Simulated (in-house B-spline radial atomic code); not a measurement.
**Hs²⁺: a fraction of an electron removed from 6d**

Aim: the energy of Hs²⁺ as a fraction of an electron is removed from 6d, to see how far it bends away from a straight line.

Method: scalar-relativistic (spin-free one-electron X2C) exchange-only LDA (Slater), spin-polarised, spherical fractional occupations, Fermi nucleus, basis-set limit. Code: in-house B-spline radial atomic code version 1.

### 1 Starting point

- element: hassium (Z = 108)
- charge: +2
- electrons: 106
- configuration: [Rn] 5f14 6d5 7s1
- Hamiltonian: scalar-relativistic (X2C)
- nucleus: Fermi, rms radius 5.967 fm

The outer shells:

[Rn] 5f14 6d5 7s1
```
[Rn] core
5f [↑↓][↑↓][↑↓][↑↓][↑↓][↑↓][↑↓]
6d [↑ ][↑ ][↑ ][↑ ][↑ ]
7s [↑ ]
```

Where spins are not typed, each open shell is filled with up spins first.

### 2 The start, at fraction 0

Settings of the run:

```ini
Z = 108
electrons = 106.0
configuration = [Rn] 5f14 6d5 7s1
hamiltonian = x2c
method = lda,
spin_polarised = True
nucleus = fermi
rms_radius = 5.966643181944908
mass_number = 269
atomic_mass = 269.133649
speed_of_light = 137.035999084
```

Main fields of the result record, rounded:

```text
{
  "status": "converged",
  "scf [iteration, energy, orbital gradient]": [
    [1, -42572.0130156, 2.82],
    [2, -42577.5637312, 0.353],
    [3, -42578.3160179, 0.114],
    [4, -42578.3729885, 0.0467],
    [5, -42578.3772174, 0.0116],
    [6, -42578.3780658, 0.00358],
    [7, -42578.3782349, 0.00111],
    [8, -42578.3782729, 8.57e-05],
    [9, -42578.3782732, 5.86e-06],
    [10, -42578.3782732, 1.78e-07]
  ],
  "energy [hartree]": {"total": -42578.3782732, "kinetic": 58490.5596603, "nuclear": -115840.859675, "coulomb": 15401.8286225, "xc": -629.906881129},
  "orbitals [hartree, bohr; first row names the columns]": [
    ["name", "occ", "eps", "<r>", "<r^2>", "<1/r>", "r_max"],
    ["1s up", 1.0, -6355.6585, 0.0094803, 0.0001354, 209.36, 0.0046623],
    ["1s down", 1.0, -6355.6574, 0.0094803, 0.0001354, 209.36, 0.0046623],
    ["2s up", 1.0, -1270.194, 0.042894, 0.0022611, 51.858, 0.036587],
    ["2s down", 1.0, -1270.1884, 0.042894, 0.0022611, 51.858, 0.036587],
    ["2p up", 3.0, -994.54146, 0.042433, 0.0022353, 31.118, 0.032287],
    ["2p down", 3.0, -994.53645, 0.042433, 0.0022353, 31.118, 0.032287],
    ["3s up", 1.0, -337.22381, 0.11388, 0.015032, 17.549, 0.10622],
    ["3s down", 1.0, -337.22134, 0.11388, 0.015032, 17.549, 0.10622],
    ["3p up", 3.0, -263.00794, 0.12141, 0.017251, 12.179, 0.11235],
    ["3p down", 3.0, -263.00548, 0.12141, 0.017251, 12.179, 0.11235],
    ["3d up", 5.0, -208.26295, 0.11315, 0.014961, 10.587, 0.093384],
    ["3d down", 5.0, -208.25911, 0.11315, 0.014961, 10.587, 0.093385],
    ["4s up", 1.0, -94.52607, 0.24485, 0.06793, 7.2623, 0.23563],
    ["4s down", 1.0, -94.521401, 0.24485, 0.067929, 7.2623, 0.23563],
    ["4p up", 3.0, -70.314984, 0.26987, 0.082913, 5.4512, 0.25848],
    ["4p down", 3.0, -70.310359, 0.26987, 0.08291, 5.4513, 0.25848],
    ["4d up", 5.0, -49.796399, 0.28099, 0.090817, 4.7497, 0.26302],
    ["4d down", 5.0, -49.791116, 0.28098, 0.090812, 4.7498, 0.26302],
    ["5s up", 1.0, -23.917118, 0.48803, 0.26672, 3.2658, 0.47196],
    ["5s down", 1.0, -23.907157, 0.48804, 0.26672, 3.2658, 0.47196],
    ["5p up", 3.0, -15.86964, 0.55648, 0.34797, 2.5429, 0.53198],
    ["5p down", 3.0, -15.859976, 0.55644, 0.34789, 2.5429, 0.532],
    ["4f up", 7.0, -31.072353, 0.26835, 0.083178, 4.3712, 0.22207],
    ["4f down", 7.0, -31.067463, 0.26834, 0.08317, 4.3713, 0.22207],
    ["5d up", 5.0, -8.6147347, 0.63823, 0.46217, 2.1115, 0.5918],
    ["5d down", 5.0, -8.6032486, 0.63771, 0.46125, 2.1127, 0.59181],
    ["6s up", 1.0, -4.492595, 1.0313, 1.1864, 1.3737, 0.95743],
    ["6s down", 1.0, -4.4359643, 1.0234, 1.1673, 1.3866, 0.95428],
    ["6p up", 3.0, -2.465731, 1.2865, 1.8564, 1.0235, 1.1564],
    ["6p down", 3.0, -2.3609249, 1.266, 1.796, 1.0428, 1.1462],
    ["5f up", 7.0, -2.2238696, 0.80692, 0.76698, 1.6212, 0.67213],
    ["5f down", 7.0, -2.1957172, 0.79896, 0.74892, 1.633, 0.67123],
    ["6d up", 5.0, -0.86132906, 1.9062, 4.1621, 0.66799, 1.5816],
    ["7s up", 1.0, -0.89578625, 2.4866, 6.8833, 0.51778, 2.2399]
  ],
  "sum_r [bohr^k]": {"-1": 1157.621, "1": 54.78795, "2": 61.86106}
}
```

It took 0.32 s on 1 thread, shared host.

### 3 0.09 electron removed from 6d

The settings differ from step 2 so:

```diff
@@ -1,4 +1,4 @@
 Z = 108
-electrons = 106.0
-configuration = [Rn] 5f14 6d5 7s1
+electrons = 105.91
+configuration = [Rn] 5f14 6d4.91 7s1
 hamiltonian = x2c
```

Results of the run:

```text
{
  "status": "converged",
  "iterations": 10,
  "energy [hartree]": {"total": -42578.2991978, "kinetic": 58490.4990372, "nuclear": -115836.562377, "coulomb": 15397.6320363, "xc": -629.867894306},
  "orbitals [hartree, bohr; first row names the columns]": [
    ["name", "occ", "eps", "<r>"],
    ["1s up", 1.0, -6355.6985, 0.0094803],
    ["1s down", 1.0, -6355.6974, 0.0094803],
    ["2s up", 1.0, -1270.2341, 0.042894],
    ["2s down", 1.0, -1270.2285, 0.042894],
    ["2p up", 3.0, -994.58156, 0.042433],
    ["2p down", 3.0, -994.57658, 0.042433],
    ["3s up", 1.0, -337.26378, 0.11388],
    ["3s down", 1.0, -337.26132, 0.11388],
    ["3p up", 3.0, -263.0479, 0.12141],
    ["3p down", 3.0, -263.04546, 0.12141],
    ["3d up", 5.0, -208.30293, 0.11315],
    ["3d down", 5.0, -208.29912, 0.11315],
    ["4s up", 1.0, -94.565977, 0.24485],
    ["4s down", 1.0, -94.561336, 0.24485],
    ["4p up", 3.0, -70.354884, 0.26987],
    ["4p down", 3.0, -70.350285, 0.26987],
    ["4d up", 5.0, -49.836297, 0.28099],
    ["4d down", 5.0, -49.831044, 0.28098],
    ["5s up", 1.0, -23.956925, 0.48803],
    ["5s down", 1.0, -23.947027, 0.48804],
    ["5p up", 3.0, -15.909432, 0.55648],
    ["5p down", 3.0, -15.899824, 0.55644],
    ["4f up", 7.0, -31.112244, 0.26835],
    ["4f down", 7.0, -31.107381, 0.26834],
    ["5d up", 5.0, -8.6545104, 0.63823],
    ["5d down", 5.0, -8.6430854, 0.63771],
    ["6s up", 1.0, -4.5319086, 1.0312],
    ["6s down", 1.0, -4.475703, 1.0233],
    ["6p up", 3.0, -2.5040796, 1.2858],
    ["6p down", 3.0, -2.4001428, 1.2655],
    ["5f up", 7.0, -2.2634456, 0.80677],
    ["5f down", 7.0, -2.2354938, 0.79889],
    ["6d up", 4.91, -0.89594845, 1.898],
    ["7s up", 1.0, -0.92627734, 2.4755]
  ],
  "sum_r [bohr^k]": {"-1": 1157.581, "1": 54.55998, "2": 61.2121},
  "energy_minus_base [hartree]": 0.0790753709
}
```

Wall time 0.22 s (1 thread, shared host).

energy_minus_base is the energy less that of the reference run.

### 4 0.22 electron removed from 6d

The settings differ from step 3 so:

```diff
@@ -1,4 +1,4 @@
 Z = 108
-electrons = 105.91
-configuration = [Rn] 5f14 6d4.91 7s1
+electrons = 105.78
+configuration = [Rn] 5f14 6d4.78 7s1
 hamiltonian = x2c
```

Results of the run:

```text
{
  "status": "converged",
  "iterations": 10,
  "energy [hartree]": {"total": -42578.1794487, "kinetic": 58490.4063878, "nuclear": -115830.282184, "coulomb": 15391.5071823, "xc": -629.81083513},
  "orbitals [hartree, bohr; first row names the columns]": [
    ["name", "occ", "eps", "<r>"],
    ["1s up", 1.0, -6355.7569, 0.0094803],
    ["1s down", 1.0, -6355.7558, 0.0094803],
    ["2s up", 1.0, -1270.2927, 0.042894],
    ["2s down", 1.0, -1270.2871, 0.042894],
    ["2p up", 3.0, -994.64016, 0.042433],
    ["2p down", 3.0, -994.63524, 0.042433],
    ["3s up", 1.0, -337.32219, 0.11388],
    ["3s down", 1.0, -337.31975, 0.11388],
    ["3p up", 3.0, -263.1063, 0.12141],
    ["3p down", 3.0, -263.10387, 0.12141],
    ["3d up", 5.0, -208.36136, 0.11315],
    ["3d down", 5.0, -208.35758, 0.11315],
    ["4s up", 1.0, -94.624286, 0.24485],
    ["4s down", 1.0, -94.619686, 0.24485],
    ["4p up", 3.0, -70.413182, 0.26987],
    ["4p down", 3.0, -70.408622, 0.26987],
    ["4d up", 5.0, -49.894592, 0.28099],
    ["4d down", 5.0, -49.889386, 0.28098],
    ["5s up", 1.0, -24.015077, 0.48803],
    ["5s down", 1.0, -24.005275, 0.48804],
    ["5p up", 3.0, -15.967563, 0.55648],
    ["5p down", 3.0, -15.95804, 0.55644],
    ["4f up", 7.0, -31.170528, 0.26835],
    ["4f down", 7.0, -31.165708, 0.26834],
    ["5d up", 5.0, -8.7126123, 0.63822],
    ["5d down", 5.0, -8.7012815, 0.63771],
    ["6s up", 1.0, -4.5893025, 1.0309],
    ["6s down", 1.0, -4.5337385, 1.0232],
    ["6p up", 3.0, -2.5600269, 1.2847],
    ["6p down", 3.0, -2.4573908, 1.2648],
    ["5f up", 7.0, -2.3212427, 0.80655],
    ["5f down", 7.0, -2.2935946, 0.7988],
    ["6d up", 4.78, -0.94644084, 1.8865],
    ["7s up", 1.0, -0.97070307, 2.46]
  ],
  "sum_r [bohr^k]": {"-1": 1157.523, "1": 54.23474, "2": 60.29842},
  "energy_minus_base [hartree]": 0.19882448
}
```

Run time: 0.23 s. Hardware: 1 thread, shared host.

### 5 0.31 electron removed from 6d

The settings differ from step 4 so:

```diff
@@ -1,4 +1,4 @@
 Z = 108
-electrons = 105.78
-configuration = [Rn] 5f14 6d4.78 7s1
+electrons = 105.69
+configuration = [Rn] 5f14 6d4.69 7s1
 hamiltonian = x2c
```

Results of the run:

```text
{
  "status": "converged",
  "iterations": 10,
  "energy [hartree]": {"total": -42578.0926832, "kinetic": 58490.3386866, "nuclear": -115825.884704, "coulomb": 15387.2241656, "xc": -629.770831124},
  "orbitals [hartree, bohr; first row names the columns]": [
    ["name", "occ", "eps", "<r>"],
    ["1s up", 1.0, -6355.7978, 0.0094803],
    ["1s down", 1.0, -6355.7966, 0.0094803],
    ["2s up", 1.0, -1270.3337, 0.042894],
    ["2s down", 1.0, -1270.3282, 0.042894],
    ["2p up", 3.0, -994.6812, 0.042433],
    ["2p down", 3.0, -994.67631, 0.042433],
    ["3s up", 1.0, -337.36308, 0.11388],
    ["3s down", 1.0, -337.36065, 0.11388],
    ["3p up", 3.0, -263.14719, 0.12141],
    ["3p down", 3.0, -263.14477, 0.12141],
    ["3d up", 5.0, -208.40227, 0.11315],
    ["3d down", 5.0, -208.39852, 0.11315],
    ["4s up", 1.0, -94.665106, 0.24485],
    ["4s down", 1.0, -94.660536, 0.24485],
    ["4p up", 3.0, -70.453994, 0.26987],
    ["4p down", 3.0, -70.449463, 0.26987],
    ["4d up", 5.0, -49.935401, 0.28099],
    ["4d down", 5.0, -49.930229, 0.28098],
    ["5s up", 1.0, -24.055781, 0.48803],
    ["5s down", 1.0, -24.046049, 0.48803],
    ["5p up", 3.0, -16.008249, 0.55648],
    ["5p down", 3.0, -15.998789, 0.55644],
    ["4f up", 7.0, -31.211329, 0.26835],
    ["4f down", 7.0, -31.20654, 0.26834],
    ["5d up", 5.0, -8.7532767, 0.63821],
    ["5d down", 5.0, -8.7420152, 0.63771],
    ["6s up", 1.0, -4.6294484, 1.0308],
    ["6s down", 1.0, -4.5743476, 1.0231],
    ["6p up", 3.0, -2.5991347, 1.284],
    ["6p down", 3.0, -2.4974302, 1.2643],
    ["5f up", 7.0, -2.3616846, 0.80639],
    ["5f down", 7.0, -2.3342563, 0.79872],
    ["6d up", 4.69, -0.98172672, 1.8787],
    ["7s up", 1.0, -1.0017191, 2.4494]
  ],
  "sum_r [bohr^k]": {"-1": 1157.482, "1": 54.01228, "2": 59.68148},
  "energy_minus_base [hartree]": 0.28559
}
```

It took 0.23 s on 1 thread, shared host.

### 6 0.45 electron removed from 6d

The settings differ from step 5 so:

```diff
@@ -1,4 +1,4 @@
 Z = 108
-electrons = 105.69
-configuration = [Rn] 5f14 6d4.69 7s1
+electrons = 105.55
+configuration = [Rn] 5f14 6d4.55 7s1
 hamiltonian = x2c
```

Results of the run:

```text
{
  "status": "converged",
  "iterations": 10,
  "energy [hartree]": {"total": -42577.95137, "kinetic": 58490.2275142, "nuclear": -115818.965015, "coulomb": 15380.4939438, "xc": -629.707813121},
  "orbitals [hartree, bohr; first row names the columns]": [
    ["name", "occ", "eps", "<r>"],
    ["1s up", 1.0, -6355.8621, 0.0094803],
    ["1s down", 1.0, -6355.861, 0.0094803],
    ["2s up", 1.0, -1270.3983, 0.042894],
    ["2s down", 1.0, -1270.3929, 0.042894],
    ["2p up", 3.0, -994.74577, 0.042433],
    ["2p down", 3.0, -994.74095, 0.042433],
    ["3s up", 1.0, -337.42742, 0.11388],
    ["3s down", 1.0, -337.42501, 0.11388],
    ["3p up", 3.0, -263.21152, 0.12141],
    ["3p down", 3.0, -263.20912, 0.12141],
    ["3d up", 5.0, -208.46663, 0.11315],
    ["3d down", 5.0, -208.46292, 0.11315],
    ["4s up", 1.0, -94.729324, 0.24485],
    ["4s down", 1.0, -94.724804, 0.24485],
    ["4p up", 3.0, -70.518199, 0.26987],
    ["4p down", 3.0, -70.513716, 0.26987],
    ["4d up", 5.0, -49.999601, 0.28099],
    ["4d down", 5.0, -49.994485, 0.28098],
    ["5s up", 1.0, -24.119805, 0.48803],
    ["5s down", 1.0, -24.110188, 0.48803],
    ["5p up", 3.0, -16.072243, 0.55648],
    ["5p down", 3.0, -16.062886, 0.55644],
    ["4f up", 7.0, -31.275516, 0.26835],
    ["4f down", 7.0, -31.270778, 0.26834],
    ["5d up", 5.0, -8.8172323, 0.6382],
    ["5d down", 5.0, -8.8060855, 0.63771],
    ["6s up", 1.0, -4.6925502, 1.0305],
    ["6s down", 1.0, -4.6382016, 1.023],
    ["6p up", 3.0, -2.6605627, 1.2828],
    ["6p down", 3.0, -2.5603582, 1.2635],
    ["5f up", 7.0, -2.4252753, 0.80613],
    ["5f down", 7.0, -2.3982046, 0.79861],
    ["6d up", 4.55, -1.0371388, 1.8669],
    ["7s up", 1.0, -1.0503791, 2.4334]
  ],
  "sum_r [bohr^k]": {"-1": 1157.418, "1": 53.67044, "2": 58.74577},
  "energy_minus_base [hartree]": 0.426903208
}
```

It took 0.23 s on 1 thread, shared host.

### 7 0.5 electron removed from 6d

The settings differ from step 6 so:

```diff
@@ -1,4 +1,4 @@
 Z = 108
-electrons = 105.55
-configuration = [Rn] 5f14 6d4.55 7s1
+electrons = 105.5
+configuration = [Rn] 5f14 6d4.5 7s1
 hamiltonian = x2c
```

Results of the run:

```text
{
  "status": "converged",
  "iterations": 10,
  "energy [hartree]": {"total": -42577.8990148, "kinetic": 58490.1860651, "nuclear": -115816.470689, "coulomb": 15378.0706883, "xc": -629.68507955},
  "orbitals [hartree, bohr; first row names the columns]": [
    ["name", "occ", "eps", "<r>"],
    ["1s up", 1.0, -6355.8853, 0.0094803],
    ["1s down", 1.0, -6355.8841, 0.0094803],
    ["2s up", 1.0, -1270.4216, 0.042894],
    ["2s down", 1.0, -1270.4162, 0.042894],
    ["2p up", 3.0, -994.76905, 0.042433],
    ["2p down", 3.0, -994.76425, 0.042433],
    ["3s up", 1.0, -337.45061, 0.11388],
    ["3s down", 1.0, -337.44821, 0.11388],
    ["3p up", 3.0, -263.2347, 0.12141],
    ["3p down", 3.0, -263.23232, 0.12141],
    ["3d up", 5.0, -208.48983, 0.11315],
    ["3d down", 5.0, -208.48613, 0.11315],
    ["4s up", 1.0, -94.752468, 0.24485],
    ["4s down", 1.0, -94.747967, 0.24485],
    ["4p up", 3.0, -70.541338, 0.26987],
    ["4p down", 3.0, -70.536872, 0.26987],
    ["4d up", 5.0, -50.022738, 0.28099],
    ["4d down", 5.0, -50.017643, 0.28098],
    ["5s up", 1.0, -24.142875, 0.48803],
    ["5s down", 1.0, -24.133301, 0.48803],
    ["5p up", 3.0, -16.095302, 0.55648],
    ["5p down", 3.0, -16.085984, 0.55644],
    ["4f up", 7.0, -31.298649, 0.26835],
    ["4f down", 7.0, -31.29393, 0.26834],
    ["5d up", 5.0, -8.8402767, 0.6382],
    ["5d down", 5.0, -8.8291728, 0.63771],
    ["6s up", 1.0, -4.7152755, 1.0304],
    ["6s down", 1.0, -4.6612048, 1.0229],
    ["6p up", 3.0, -2.6826729, 1.2823],
    ["6p down", 3.0, -2.583019, 1.2632],
    ["5f up", 7.0, -2.4481836, 0.80604],
    ["5f down", 7.0, -2.4212453, 0.79856],
    ["6d up", 4.5, -1.0570802, 1.8628],
    ["7s up", 1.0, -1.0678772, 2.4277]
  ],
  "sum_r [bohr^k]": {"-1": 1157.395, "1": 53.54955, "2": 58.41835},
  "energy_minus_base [hartree]": 0.479258345
}
```

Run time: 0.22 s. Hardware: 1 thread, shared host.

### 8 0.59 electron removed from 6d

The settings differ from step 7 so:

```diff
@@ -1,4 +1,4 @@
 Z = 108
-electrons = 105.5
-configuration = [Rn] 5f14 6d4.5 7s1
+electrons = 105.41
+configuration = [Rn] 5f14 6d4.41 7s1
 hamiltonian = x2c
```

Results of the run:

```text
{
  "status": "converged",
  "iterations": 10,
  "energy [hartree]": {"total": -42577.8022554, "kinetic": 58490.1091218, "nuclear": -115811.950828, "coulomb": 15373.6833167, "xc": -629.643865361},
  "orbitals [hartree, bohr; first row names the columns]": [
    ["name", "occ", "eps", "<r>"],
    ["1s up", 1.0, -6355.9274, 0.0094803],
    ["1s down", 1.0, -6355.9262, 0.0094803],
    ["2s up", 1.0, -1270.4637, 0.042894],
    ["2s down", 1.0, -1270.4584, 0.042894],
    ["2p up", 3.0, -994.81123, 0.042433],
    ["2p down", 3.0, -994.80647, 0.042433],
    ["3s up", 1.0, -337.49263, 0.11388],
    ["3s down", 1.0, -337.49024, 0.11388],
    ["3p up", 3.0, -263.27671, 0.12141],
    ["3p down", 3.0, -263.27434, 0.12141],
    ["3d up", 5.0, -208.53186, 0.11315],
    ["3d down", 5.0, -208.5282, 0.11315],
    ["4s up", 1.0, -94.7944, 0.24485],
    ["4s down", 1.0, -94.789934, 0.24485],
    ["4p up", 3.0, -70.583261, 0.26987],
    ["4p down", 3.0, -70.578829, 0.26987],
    ["4d up", 5.0, -50.064658, 0.28099],
    ["4d down", 5.0, -50.059602, 0.28098],
    ["5s up", 1.0, -24.184671, 0.48803],
    ["5s down", 1.0, -24.175176, 0.48803],
    ["5p up", 3.0, -16.137075, 0.55648],
    ["5p down", 3.0, -16.127829, 0.55644],
    ["4f up", 7.0, -31.34056, 0.26835],
    ["4f down", 7.0, -31.335877, 0.26834],
    ["5d up", 5.0, -8.8820213, 0.6382],
    ["5d down", 5.0, -8.8709976, 0.63771],
    ["6s up", 1.0, -4.7564271, 1.0303],
    ["6s down", 1.0, -4.7028691, 1.0229],
    ["6p up", 3.0, -2.7226943, 1.2815],
    ["6p down", 3.0, -2.6240513, 1.2626],
    ["5f up", 7.0, -2.489676, 0.80587],
    ["5f down", 7.0, -2.4629822, 0.79848],
    ["6d up", 4.41, -1.0931719, 1.8555],
    ["7s up", 1.0, -1.0995298, 2.4177]
  ],
  "sum_r [bohr^k]": {"-1": 1157.353, "1": 53.33349, "2": 57.83761},
  "energy_minus_base [hartree]": 0.576017782
}
```

Run time: 0.23 s. Hardware: 1 thread, shared host.

### 9 0.67 electron removed from 6d

The settings differ from step 8 so:

```diff
@@ -1,4 +1,4 @@
 Z = 108
-electrons = 105.41
-configuration = [Rn] 5f14 6d4.41 7s1
+electrons = 105.33
+configuration = [Rn] 5f14 6d4.33 7s1
 hamiltonian = x2c
```

Results of the run:

```text
{
  "status": "converged",
  "iterations": 10,
  "energy [hartree]": {"total": -42577.7135113, "kinetic": 58490.0381903, "nuclear": -115807.901079, "coulomb": 15369.7562966, "xc": -629.606919667},
  "orbitals [hartree, bohr; first row names the columns]": [
    ["name", "occ", "eps", "<r>"],
    ["1s up", 1.0, -6355.965, 0.0094803],
    ["1s down", 1.0, -6355.9638, 0.0094803],
    ["2s up", 1.0, -1270.5015, 0.042894],
    ["2s down", 1.0, -1270.4962, 0.042894],
    ["2p up", 3.0, -994.84903, 0.042433],
    ["2p down", 3.0, -994.84431, 0.042433],
    ["3s up", 1.0, -337.53027, 0.11388],
    ["3s down", 1.0, -337.5279, 0.11388],
    ["3p up", 3.0, -263.31435, 0.12141],
    ["3p down", 3.0, -263.31199, 0.12141],
    ["3d up", 5.0, -208.56952, 0.11315],
    ["3d down", 5.0, -208.56588, 0.11315],
    ["4s up", 1.0, -94.831965, 0.24485],
    ["4s down", 1.0, -94.827531, 0.24485],
    ["4p up", 3.0, -70.620817, 0.26987],
    ["4p down", 3.0, -70.616415, 0.26987],
    ["4d up", 5.0, -50.10221, 0.28099],
    ["4d down", 5.0, -50.09719, 0.28098],
    ["5s up", 1.0, -24.222107, 0.48803],
    ["5s down", 1.0, -24.212686, 0.48803],
    ["5p up", 3.0, -16.174491, 0.55648],
    ["5p down", 3.0, -16.165312, 0.55644],
    ["4f up", 7.0, -31.378104, 0.26835],
    ["4f down", 7.0, -31.373454, 0.26834],
    ["5d up", 5.0, -8.91941, 0.63819],
    ["5d down", 5.0, -8.9084605, 0.6377],
    ["6s up", 1.0, -4.7932679, 1.0301],
    ["6s down", 1.0, -4.7401791, 1.0228],
    ["6p up", 3.0, -2.7585058, 1.2808],
    ["6p down", 3.0, -2.6607828, 1.2622],
    ["5f up", 7.0, -2.5268322, 0.80571],
    ["5f down", 7.0, -2.5003626, 0.79841],
    ["6d up", 4.33, -1.125463, 1.8491],
    ["7s up", 1.0, -1.1278315, 2.4089]
  ],
  "sum_r [bohr^k]": {"-1": 1157.316, "1": 53.14306, "2": 57.33039},
  "energy_minus_base [hartree]": 0.664761857
}
```

Wall time 0.22 s (1 thread, shared host).

[end of part 1 of 2]
